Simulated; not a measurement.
# Te2Mo: substituted relatives, part 2 of 2

The structure type of Te2Mo is kept and its elements are changed: Te → Sb. Wanted are volume, gap and formation energy of each.

DFT PBE, scalar-relativistic, plane waves, PAW. Earlier steps stand in the parts before.

### 5 Relaxing cell and atoms (Sb2Mo)

Contents of input.yaml:

```yaml
crystal:
  lattice:
    - [6.7219556298, 0.0, 0.0556649204]
    - [0.0, 3.2532664762, 0.0]
    - [0.2264028197, 0.0, 36.2989860438]
  atoms:
    - { symbol: Sb, position: [0.0271082232, 0.75, 0.4368546158] }
    - { symbol: Sb, position: [0.9728917768, 0.25, 0.5631453842] }
    - { symbol: Sb, position: [0.5754434084, 0.25, 0.4669031714] }
    - { symbol: Sb, position: [0.4245565916, 0.75, 0.5330968286] }
    - { symbol: Mo, position: [0.8388224026, 0.75, 0.5071094448] }
    - { symbol: Mo, position: [0.1611775974, 0.25, 0.4928905552] }
basis:
  ecutwfc: 420
kpoints:
  mp_grid: { grid: [6, 12, 1] }
hamiltonian:
  xc: pbe
scf:
  occupations: { method: gaussian, width: 0.1 }
output:
  forces: true
  stress: true
  eigenvalues: true
relax:
  adjacent_minimum: "off"
  f_tol: 0.01
  max_steps: 60
  cell: { stress_tol: 0.1 }
```

On the command line:

```sh
dft run input.yaml --threads 1 --pin off --max-ram 2560MiB --backend cpu --events-out ev --progress --plain --runs-dir out
```

Log:

```text
Warning: RAYON_NUM_THREADS=1 ignored (pool sized by the plan → 1); use --threads N
Engine: dft, x86_64-unknown-linux-gnu
Pseudopotentials: kind: paw
Pseudopotential: Sb, paw, valence charge 15, recommended cutoff 420 eV (normal), Sb.paw
Pseudopotential: Mo, paw, valence charge 14, recommended cutoff 420 eV (normal), Mo.paw
Functional definition: PBE
  parameter kappa = 0.804
  parameter beta = 0.06672455060314922
  exchange = pbe_x(kappa = kappa, mu = beta*pi^2/3)
  correlation = pbe_c(beta = beta)
Crystal: 6 atoms, lattice volume = 793.757 Å³
Basis set: ecut = 420 eV, 15629 PW (Γ), exchange–correlation on 90×48×486 points (8 copies of the dense FFT grid, shifted against one another)
Bands: 53, of which v1, the nominal top of the filled ones, is band 44 counted from 1 (43 counted from 0)
Symmetry: 4 space group operations
Space group: P21/m (ITA 11), of the structure as read, at distance tolerance 9.3e-5 Å
k-points: 28 of 72
Non-local potential: Sb, projectors of the file, l = 0: 2, l = 1: 2, l = 2: 2, l = 3: 2
Non-local potential: Mo, projectors of the file, l = 0: 3, l = 1: 2, l = 2: 2, l = 3: 1
PAW form: soft (Blöchl's): semilocal exchange-correlation on the pseudo side does not see the compensation charge
PAW one-centre angular grid: Sb, 590 points (default); XC on 64 Gauss nodes
PAW one-centre angular grid: Mo, 590 points (default); XC on 64 Gauss nodes
Initial density: superposition of atomic densities (neutral atoms: chi_scale 0, normalization atom), corrected by the library's trained network
Initial wavefunctions: pseudopotential atomic-orbital guess
Functional: x = pbe(κ = 0.804, μ = 0.2195149727645171), c = pbe(β = 0.06672455060314922)
SCF iter   1: F=—  HF=-35848.994571 eV  |F-HF|=—  |Δ(HF+E_count)|=         —  Δρ=2.57e-3  dr2=1.18e-1  ethr=1.77e-3  ⟨swp⟩=10.4  Hψ=6473  notcnv=0
preconditioner: auto → LDOS  [metal: Δε(μ)=0.096 eV  Ē_g=6.147 eV  σ=0.100 eV  W_gap=0.45  n_scr=64 (ndim 8)  ℏωp=7.5 eV  f_vac=0.780  D(μ)=2.73/eV (n_scr^D=8)  β→1.0]
SCF iter   2: F=—  HF=-35849.004156 eV  |F-HF|=—  |Δ(HF+E_count)|=   9.58e-3  Δρ=2.45e-3  dr2=1.94e-1  ethr=1.34e-4  ⟨swp⟩=2.2  Hψ=3093  notcnv=0  defer=64
SCF iter   3: F=—  HF=-35848.983429 eV  |F-HF|=—  |Δ(HF+E_count)|=   2.07e-2  Δρ=4.69e-4  dr2=5.57e-3  ethr=1.34e-4  ⟨swp⟩=2.2  Hψ=2079  notcnv=0  defer=64
SCF iter   4: F=—  HF=-35848.982763 eV  |F-HF|=—  |Δ(HF+E_count)|=   6.65e-4  Δρ=1.46e-4  dr2=4.36e-4  ethr=6.33e-6  ⟨swp⟩=2.8  Hψ=2208  notcnv=0  defer=64
SCF iter   5: F=—  HF=-35848.982703 eV  |F-HF|=—  |Δ(HF+E_count)|=   6.03e-5  Δρ=4.80e-5  dr2=3.89e-5  ethr=4.96e-7  ⟨swp⟩=2.1  Hψ=2145  notcnv=0  defer=64
SCF iter   6: F=—  HF=-35848.982902 eV  |F-HF|=—  |Δ(HF+E_count)|=   1.99e-4  Δρ=1.29e-5  dr2=3.01e-6  ethr=4.42e-8  ⟨swp⟩=3.0  Hψ=3045  notcnv=0  defer=53
SCF iter   7: F=—  HF=-35848.982904 eV  |F-HF|=—  |Δ(HF+E_count)|=   1.58e-6  Δρ=4.45e-6  dr2=2.61e-7  ethr=3.43e-9  ⟨swp⟩=2.2  Hψ=2019  notcnv=0  defer=53
SCF iter   8: F=-35848.982905 eV  HF=-35848.982905 eV  |F-HF|=4.84e-8  |Δ(HF+E_count)|=   5.82e-7  Δρ=1.05e-6  dr2=1.35e-8  ethr=1.14e-10  ⟨swp⟩=15.9  Hψ=7311  notcnv=0
SCF 1 converged in 8 iterations: F = -35848.982905 eV  dr2 = 1.35e-8
relax step   1: F+E_penalty+E_count = -35848.98290465 eV  Δ(F+E_penalty+E_count) = +0.000e0 eV  max|allowed force component| = 1.450e-1 eV/Å  Δτ_max = 0.0000 Å  P = +0.004 GPa  Ω = 793.757 Å³  (8 SCF iters, dr2 threshold 1.00e-7 eV, accepted)
Crystal: 6 atoms, lattice volume = 791.885 Å³
Basis set: ecut = 420 eV, 15591 PW (Γ), exchange–correlation on 90×48×486 points (8 copies of the dense FFT grid, shifted against one another)
Initial density: handed on by an earlier stage of this run
Initial wavefunctions: those handed on with the density
iter 1 solved again at ethr=8.21e-6 eV; its pass at ethr=3.10e-3 eV (dr2=7.22e-3 eV) is discarded
SCF iter   1: F=—  HF=-35848.981058 eV  |F-HF|=—  |Δ(HF+E_count)|=         —  Δρ=1.18e-3  dr2=7.86e-3  ethr=8.21e-6  ⟨swp⟩=2.2  Hψ=6357  notcnv=0
preconditioner: auto → LDOS  [metal: Δε(μ)=0.033 eV  Ē_g=6.122 eV  σ=0.100 eV  W_gap=0.18  n_scr=64 (ndim 8)  ℏωp=7.5 eV  f_vac=0.778  D(μ)=3.32/eV (n_scr^D=10)  β→1.0]
SCF iter   2: F=—  HF=-35848.979829 eV  |F-HF|=—  |Δ(HF+E_count)|=   1.23e-3  Δρ=4.31e-4  dr2=1.48e-3  ethr=8.21e-6  ⟨swp⟩=2.0  Hψ=2662  notcnv=0
SCF iter   3: F=—  HF=-35848.979415 eV  |F-HF|=—  |Δ(HF+E_count)|=   4.14e-4  Δρ=1.38e-4  dr2=2.86e-4  ethr=1.68e-6  ⟨swp⟩=2.0  Hψ=2662  notcnv=0
SCF iter   4: F=—  HF=-35848.979574 eV  |F-HF|=—  |Δ(HF+E_count)|=   1.59e-4  Δρ=3.58e-5  dr2=1.05e-5  ethr=3.25e-7  ⟨swp⟩=2.8  Hψ=2991  notcnv=0
SCF iter   5: F=—  HF=-35848.979572 eV  |F-HF|=—  |Δ(HF+E_count)|=   1.37e-6  Δρ=9.48e-6  dr2=1.63e-6  ethr=1.19e-8  ⟨swp⟩=2.2  Hψ=2722  notcnv=0
SCF iter   6: F=-35848.979574 eV  HF=-35848.979573 eV  |F-HF|=1.95e-7  |Δ(HF+E_count)|=   8.88e-7  Δρ=3.09e-6  dr2=1.30e-7  ethr=6.82e-10  ⟨swp⟩=10.9  Hψ=6699  notcnv=0
SCF 2 converged in 6 iterations: F = -35848.979574 eV  dr2 = 1.30e-7
relax step   2: F+E_penalty+E_count = -35848.97957351 eV  Δ(F+E_penalty+E_count) = +3.331e-3 eV  max|allowed force component| = 2.018e-1 eV/Å  Δτ_max = 0.0326 Å  P = -0.042 GPa  Ω = 791.885 Å³  energy of the carried Pulay correction = +8.512e-5 eV  (6 SCF iters, dr2 threshold 6.00e-7 eV, rejected (line search))
Crystal: 6 atoms, lattice volume = 792.199 Å³
Basis set: ecut = 420 eV, 15599 PW (Γ), exchange–correlation on 90×48×486 points (8 copies of the dense FFT grid, shifted against one another)
iter 1 solved again at ethr=2.72e-6 eV; its pass at ethr=3.10e-3 eV (dr2=2.39e-3 eV) is discarded
SCF iter   1: F=—  HF=-35848.985706 eV  |F-HF|=—  |Δ(HF+E_count)|=         —  Δρ=6.64e-4  dr2=2.50e-3  ethr=2.72e-6  ⟨swp⟩=2.5  Hψ=6302  notcnv=0
preconditioner: auto → LDOS  [metal: Δε(μ)=0.085 eV  Ē_g=6.135 eV  σ=0.100 eV  W_gap=0.39  n_scr=64 (ndim 8)  ℏωp=7.5 eV  f_vac=0.778  D(μ)=2.91/eV (n_scr^D=8)  β→1.0]
SCF iter   2: F=—  HF=-35848.985302 eV  |F-HF|=—  |Δ(HF+E_count)|=   4.04e-4  Δρ=2.34e-4  dr2=4.44e-4  ethr=2.72e-6  ⟨swp⟩=2.0  Hψ=2662  notcnv=0
SCF iter   3: F=—  HF=-35848.985183 eV  |F-HF|=—  |Δ(HF+E_count)|=   1.19e-4  Δρ=7.37e-5  dr2=9.37e-5  ethr=5.05e-7  ⟨swp⟩=2.0  Hψ=2662  notcnv=0
SCF iter   4: F=—  HF=-35848.985195 eV  |F-HF|=—  |Δ(HF+E_count)|=   1.16e-5  Δρ=1.94e-5  dr2=4.09e-6  ethr=1.06e-7  ⟨swp⟩=2.0  Hψ=2387  notcnv=0
SCF iter   5: F=—  HF=-35848.985381 eV  |F-HF|=—  |Δ(HF+E_count)|=   1.86e-4  Δρ=5.12e-6  dr2=5.14e-7  ethr=4.65e-9  ⟨swp⟩=3.0  Hψ=2760  notcnv=0
SCF iter   6: F=—  HF=-35848.985381 eV  |F-HF|=—  |Δ(HF+E_count)|=   2.90e-7  Δρ=1.91e-6  dr2=5.02e-8  ethr=5.84e-10  ⟨swp⟩=2.0  Hψ=1907  notcnv=0
SCF iter   7: F=—  HF=-35848.985381 eV  |F-HF|=—  |Δ(HF+E_count)|=   9.50e-8  Δρ=5.87e-7  dr2=6.21e-9  ethr=5.71e-11  ⟨swp⟩=2.0  Hψ=2317  notcnv=0
SCF iter   8: F=—  HF=-35848.985381 eV  |F-HF|=—  |Δ(HF+E_count)|=   1.33e-8  Δρ=1.74e-7  dr2=4.14e-10  ethr=7.06e-12  ⟨swp⟩=2.7  Hψ=2712  notcnv=0
SCF iter   9: F=-35848.985381 eV  HF=-35848.985381 eV  |F-HF|=1.49e-9  |Δ(HF+E_count)|=   2.68e-9  Δρ=5.35e-8  dr2=3.35e-11  ethr=1.00e-12  ⟨swp⟩=8.8  Hψ=6401  notcnv=0
SCF 3 converged in 9 iterations: F = -35848.985381 eV  dr2 = 3.35e-11
relax step   3: F+E_penalty+E_count = -35848.98538138 eV  Δ(F+E_penalty+E_count) = -2.477e-3 eV  max|allowed force component| = 1.477e-2 eV/Å  Δτ_max = 0.0149 Å  P = +0.002 GPa  Ω = 792.199 Å³  energy of the carried Pulay correction = +7.086e-5 eV  (9 SCF iters, accepted)
Crystal: 6 atoms, lattice volume = 792.262 Å³
iter 1 solved again at ethr=1.78e-8 eV; its pass at ethr=3.10e-3 eV (dr2=1.57e-5 eV) is discarded
SCF iter   1: F=—  HF=-35848.985181 eV  |F-HF|=—  |Δ(HF+E_count)|=         —  Δρ=4.94e-5  dr2=1.68e-5  ethr=1.78e-8  ⟨swp⟩=3.1  Hψ=6974  notcnv=0
preconditioner: auto → LDOS  [metal: Δε(μ)=0.083 eV  Ē_g=6.135 eV  σ=0.100 eV  W_gap=0.39  n_scr=64 (ndim 8)  ℏωp=7.5 eV  f_vac=0.778  D(μ)=2.94/eV (n_scr^D=8)  β→1.0]
SCF iter   2: F=—  HF=-35848.985199 eV  |F-HF|=—  |Δ(HF+E_count)|=   1.79e-5  Δρ=2.10e-5  dr2=8.53e-6  ethr=1.78e-8  ⟨swp⟩=2.0  Hψ=2639  notcnv=0
SCF iter   3: F=—  HF=-35848.985398 eV  |F-HF|=—  |Δ(HF+E_count)|=   1.99e-4  Δρ=9.29e-6  dr2=2.10e-6  ethr=9.70e-9  ⟨swp⟩=2.0  Hψ=2494  notcnv=0
SCF iter   4: F=—  HF=-35848.985398 eV  |F-HF|=—  |Δ(HF+E_count)|=   1.27e-7  Δρ=2.62e-6  dr2=1.17e-7  ethr=2.39e-9  ⟨swp⟩=2.2  Hψ=1969  notcnv=0
SCF iter   5: F=—  HF=-35848.985398 eV  |F-HF|=—  |Δ(HF+E_count)|=   1.15e-8  Δρ=6.67e-7  dr2=1.42e-8  ethr=1.33e-10  ⟨swp⟩=3.0  Hψ=2904  notcnv=0
SCF iter   6: F=-35848.985398 eV  HF=-35848.985398 eV  |F-HF|=4.23e-9  |Δ(HF+E_count)|=   5.44e-9  Δρ=2.08e-7  dr2=7.72e-10  ethr=1.55e-11  ⟨swp⟩=6.9  Hψ=5129  notcnv=0
SCF 4 converged in 6 iterations: F = -35848.985398 eV  dr2 = 7.72e-10
relax step   4: F+E_penalty+E_count = -35848.98539795 eV  Δ(F+E_penalty+E_count) = -1.657e-5 eV  max|allowed force component| = 8.264e-3 eV/Å  Δτ_max = 0.0013 Å  P = -0.003 GPa  Ω = 792.262 Å³  energy of the carried Pulay correction = +6.796e-5 eV  (6 SCF iters, dr2 threshold 1.36e-8 eV, accepted)
Initial wavefunctions: pseudopotential atomic-orbital guess (no wavefunctions were taken with the density)
iter 1 solved again at ethr=2.55e-7 eV; its pass at ethr=3.10e-3 eV (dr2=2.25e-4 eV) is discarded
SCF iter   1: F=—  HF=-35848.985108 eV  |F-HF|=—  |Δ(HF+E_count)|=         —  Δρ=1.35e-6  dr2=5.39e-9  ethr=2.55e-7  ⟨swp⟩=4.5  Hψ=10990  notcnv=0
eigensolver tolerance schedule: the retry pair's looser diagonalisation over-reported the residual by 41652.86 of it (diagonalisation noise at an unbounded share of the residual, at the tolerance the schedule requests for it); recorded, not acted on — ethr = c·dr2/N_el stays at c = 1.0e-1
SCF iter   2: F=—  HF=-35848.985324 eV  |F-HF|=—  |Δ(HF+E_count)|=   2.17e-4  Δρ=7.75e-7  dr2=9.16e-9  ethr=6.13e-12  ⟨swp⟩=5.0  Hψ=4708  notcnv=0
SCF iter   3: F=—  HF=-35848.985324 eV  |F-HF|=—  |Δ(HF+E_count)|=  8.37e-10  Δρ=2.85e-7  dr2=6.82e-10  ethr=6.13e-12  ⟨swp⟩=3.3  Hψ=3229  notcnv=0
SCF iter   4: F=—  HF=-35848.985324 eV  |F-HF|=—  |Δ(HF+E_count)|=  4.37e-10  Δρ=1.46e-7  dr2=3.78e-10  ethr=1.00e-12  ⟨swp⟩=2.0  Hψ=2109  notcnv=0
SCF iter   5: F=-35848.985324 eV  HF=-35848.985324 eV  |F-HF|=7.28e-12  |Δ(HF+E_count)|=  9.09e-10  Δρ=6.76e-8  dr2=8.48e-11  ethr=1.00e-12  ⟨swp⟩=10.8  Hψ=6140  notcnv=0
SCF 5 converged in 5 iterations: F = -35848.985324 eV  dr2 = 8.48e-11
relax step   5: F+E_penalty+E_count = -35848.98532409 eV  Δ(F+E_penalty+E_count) = +7.386e-5 eV  max|allowed force component| = 8.275e-3 eV/Å  Δτ_max = 0.0000 Å  P = -0.003 GPa  Ω = 792.262 Å³  stress off target by 4.17e-3 GPa  SCF on the basis re-selected at this cell (its energy is not comparable with the rows above)  (5 SCF iters)
basis re-selected at this cell: Δ(F+E_penalty+E_count) = +7.386e-5 eV, ΔP = +0.000 GPa vs the last step (what re-selecting the basis moved, of the pressure what is left beyond the Pulay correction that the steps carried, after the strain that the cell walked since its last selection, with what the two solves' SCF thresholds leave and, on support functions, any second-order correction that the steps lacked; it is no measure of the basis error at this ecutwfc). This SCF's stress stands 4.17e-3 GPa from its target on what of the cell is left free (relax.cell.stress_tol is 1.00e-1 GPa) and its largest allowed force component is 8.28e-3 eV/Å (relax.f_tol is 1.00e-2 eV/Å): within both
SCF converged after 5 iterations
Free energy (F): -35848.985324 eV
Harris-Foulkes:  -35848.985324 eV  (|F-HF|=7.28e-12)
Internal energy: -35848.970645 eV  (E = F + TS)
E sigma→0 (E₀):  -35848.977985 eV
Entropy (-TS):   -0.014679 eV (-2.446 meV/atom)
Fermi energy:    -1.361081 eV
--- Per-component energies (eV) ---
  E_band       = -2056.138452
  E_kinetic    = 1710.323183
  E_local      = -148248.037711  (includes V_loc(G=0)·N_el)
  E_nonlocal   = 1737.891381
  E_hartree    = 72927.093656
  E_xc         = -919.548466
  E_vxc        = -841.334423  (∫ρ·V_xc dr)
  E_paw        = -24706.201077  (= ΣΔE_a)
  E_vpaw       = -2269.168829  (= ΣTr[D̂ρ^β])
  E_aug_tail   = 0.000081  (compensation charges beyond the density's cutoff)
  E_ewald      = 61649.508308
  E_smearing   = -0.014679  (= −TS)
  E_closure    = -0.000000  (closes the sum)
  Σ components = -35848.985324   (vs F -35848.985324, Δ=0.00e0)
--- Forces (eV/Å), atoms counted from 1 ---
  atom   1  Sb     0.00047059     0.00000000     0.00191652
  atom   2  Sb    -0.00047059     0.00000000    -0.00191652
  atom   3  Sb    -0.00070024     0.00000000     0.00317869
  atom   4  Sb     0.00070024     0.00000000    -0.00317869
  atom   5  Mo     0.00827501     0.00000000    -0.00121250
  atom   6  Mo    -0.00827501     0.00000000     0.00121250
  max |Σ_I F_I| component: 0.00e0 eV/Å
--- Stress (GPa, compression-positive) ---
       -0.003471       0.000000       0.000694
        0.000000      -0.003097       0.000000
        0.000694       0.000000      -0.003482
  P = ⅓ Tr σ = -0.0033 GPa (-0.033 kbar)
--- Band table (eV; the first three rows and the last of 28) ---
  k-point 0: bands = ["-62.1424", "-62.0390", "-36.4913", "-36.2940", "-36.2025", "-36.1804", "-35.9596", "-35.9488", "-30.4796", "-30.4548", "-30.4523", "-30.3555", "-30.3097", "-30.2973", "-30.2901", "-30.2798", "-30.2685", "-30.2338", "-29.8461", "-29.8434", "-29.7782", "-29.7777", "-29.7184", "-29.7160", "-29.7063", "-29.7002", "-29.6904", "-29.6897", "-13.2037", "-11.2408", "-10.9973", "-10.1992", "-6.0536", "-5.5059", "-5.0193", "-4.5812", "-3.6218", "-3.6019", "-2.7911", "-2.6410", "-2.5905", "-2.1999", "-1.9965", "-0.8847", "-0.7535", "0.0675", "0.5471", "0.7092", "1.2557", "1.5195", "1.8182", "2.5809", "2.8850"]
  k-point 1: bands = ["-62.1398", "-62.0399", "-36.4883", "-36.2911", "-36.2249", "-36.1811", "-35.9693", "-35.9426", "-30.4766", "-30.4522", "-30.4483", "-30.3599", "-30.3092", "-30.2939", "-30.2922", "-30.2815", "-30.2676", "-30.2332", "-29.8397", "-29.8370", "-29.7802", "-29.7797", "-29.7203", "-29.7178", "-29.7060", "-29.7000", "-29.6895", "-29.6889", "-13.1021", "-11.1651", "-10.9171", "-10.1141", "-5.9550", "-5.4305", "-4.9162", "-4.5148", "-3.6290", "-3.5924", "-3.1367", "-2.5796", "-2.4059", "-2.3228", "-1.9500", "-1.1408", "-0.5381", "-0.1954", "0.5162", "0.6067", "0.9042", "1.7002", "1.8556", "2.5881", "2.9682"]
  k-point 2: bands = ["-62.1322", "-62.0426", "-36.4814", "-36.2887", "-36.2738", "-36.1834", "-35.9933", "-35.9333", "-30.4739", "-30.4395", "-30.4392", "-30.3690", "-30.3081", "-30.2982", "-30.2859", "-30.2858", "-30.2647", "-30.2317", "-29.8224", "-29.8199", "-29.7858", "-29.7853", "-29.7251", "-29.7228", "-29.7050", "-29.6997", "-29.6868", "-29.6863", "-12.7995", "-10.9426", "-10.6819", "-9.8685", "-5.6885", "-5.2616", "-4.6078", "-4.3439", "-3.6940", "-3.6491", "-3.5973", "-2.6526", "-2.3879", "-2.3295", "-2.0341", "-1.5440", "-0.6732", "-0.6055", "-0.0478", "0.7726", "1.0905", "1.5212", "1.7120", "1.7478", "2.1716"]
  k-point 27: bands = ["-62.0773", "-62.0773", "-36.4742", "-36.4742", "-36.2197", "-36.2197", "-35.9969", "-35.9969", "-30.4657", "-30.4657", "-30.3652", "-30.3652", "-30.3165", "-30.3165", "-30.2841", "-30.2841", "-30.2274", "-30.2274", "-29.8085", "-29.8085", "-29.7601", "-29.7601", "-29.7431", "-29.7431", "-29.7002", "-29.7002", "-29.6663", "-29.6663", "-10.0271", "-10.0271", "-9.1893", "-9.1893", "-6.4982", "-6.4982", "-4.9744", "-4.9744", "-3.6719", "-3.6719", "-3.4353", "-3.4353", "-2.6690", "-2.6690", "-2.3759", "-2.3759", "-1.1340", "-1.1340", "0.5301", "0.5301", "1.0420", "1.0420", "1.3475", "1.3475", "2.8575"]
--- Relaxed structure (4 steps of the walk, 3 accepted, 1 SCFs on fresh bases) ---
  F+E_penalty+E_count = -35848.98532409 eV   max|allowed force component| = 8.275e-3 eV/Å   (the final SCF, on the basis selected at the relaxed cell)
  cell:  # Å, volume = 792.2622 Å³
    - [6.717117774016016, -3.0482821696825568e-33, 0.05451407332553264]
    - [-1.2180642071148893e-33, 3.249663681953691, 1.6240856094865187e-33]
    - [0.22004293339717837, 1.801746189669154e-32, 36.296848026778875]
  atoms:
    - { symbol: Sb, position: [0.028145365518962732, 0.7499999999999999, 0.436884283578539] }
    - { symbol: Sb, position: [0.9718546344810373, 0.24999999999999997, 0.563115716421461] }
    - { symbol: Sb, position: [0.5743378734717299, 0.24999999999999997, 0.46657311658047046] }
    - { symbol: Sb, position: [0.4256621265282699, 0.7499999999999999, 0.5334268834195293] }
    - { symbol: Mo, position: [0.8385509971741267, 0.7499999999999999, 0.5067198302125682] }
    - { symbol: Mo, position: [0.1614490028258731, 0.24999999999999997, 0.49328016978743155] }
```

It took 99 s on 1 thread of AMD EPYC 9R45 (Zen 5), shared host; peak memory 1.3 GiB.

Relaxation path:

| step | energy from step 1 (eV/cell) | largest force component (eV/Å) | pressure (GPa) | volume (Å³) |
| --- | --- | --- | --- | --- |
| 1 | 0.0000 | 0.1450 | 0.00 | 793.76 |
| 2 | 0.0033 | 0.2018 | -0.04 | 791.89 |
| 3 | -0.0025 | 0.0148 | 0.00 | 792.20 |
| 4 | -0.0025 | 0.0083 | 0.00 | 792.26 |
| 5 | -0.0024 | 0.0083 | 0.00 | 792.26 |

Step 1 is the start. Step 5 repeats the geometry before it on a plane-wave basis chosen anew for that cell, so its energy need not be comparable with the rows above. Step 2 was tried and not accepted.

|  | before | after | change |
| --- | --- | --- | --- |
| a (Å) | 6.722 | 6.717 | -0.1 % |
| b (Å) | 3.253 | 3.250 | -0.1 % |
| c (Å) | 36.300 | 36.298 | 0.0 % |
| β (°) | 89.17 | 89.19 | 0.0 % |
| volume (Å³/atom) | 132.29 | 132.04 | -0.2 % |
| shortest distance (Å) | 2.752 | 2.748 | -0.2 % |
| space group (0.01 Å) | P2_1/m | P2_1/m | same |

Forces and stress were held to the start's 4 operations: a distortion of lower symmetry was not tested.

### 6 The crystals compared

| swap | formula | volume (Å³/atom) | a (Å) | b (Å) | c (Å) | gap (eV) | space group | ΔH_f (eV/atom) |
| --- | --- | --- | --- | --- | --- | --- | --- | --- |
| none | Te2Mo | 133.12 | 6.368 | 3.468 | 36.172 | metal | P2_1/m (11) | -0.250 |
| Te → Sb | Sb2Mo | 132.04 | 6.717 | 3.250 | 36.298 | metal | P2_1/m (11) | 0.170 |

Lengths are those of the computed cell. Formation energies count from the elements' standard states in the same functional (gases as molecules), at zero temperature and without zero-point motion.

### 7 Summary of results

This closing draws on all 2 parts.

| quantity | value |
| --- | --- |
| Te → Sb (Sb2Mo) | 132.04 Å³/atom, gap none (metal), ΔH_f +0.17 eV/atom |

Te → Sb changes the volume per atom by -0.8 %. Both are metals at this level. Te2Mo has the lowest formation energy in this structure (-0.25 eV/atom). Sb2Mo lies above the elements, so it would not form from them in this structure. A negative value alone does not show stability: other structures and competing compounds were not computed. Spin-orbit coupling is left out for Sb, Te. The cell holds empty space of several Å, a single layer or slab in vacuum, so volume, pressure and the long edge depend on that space.
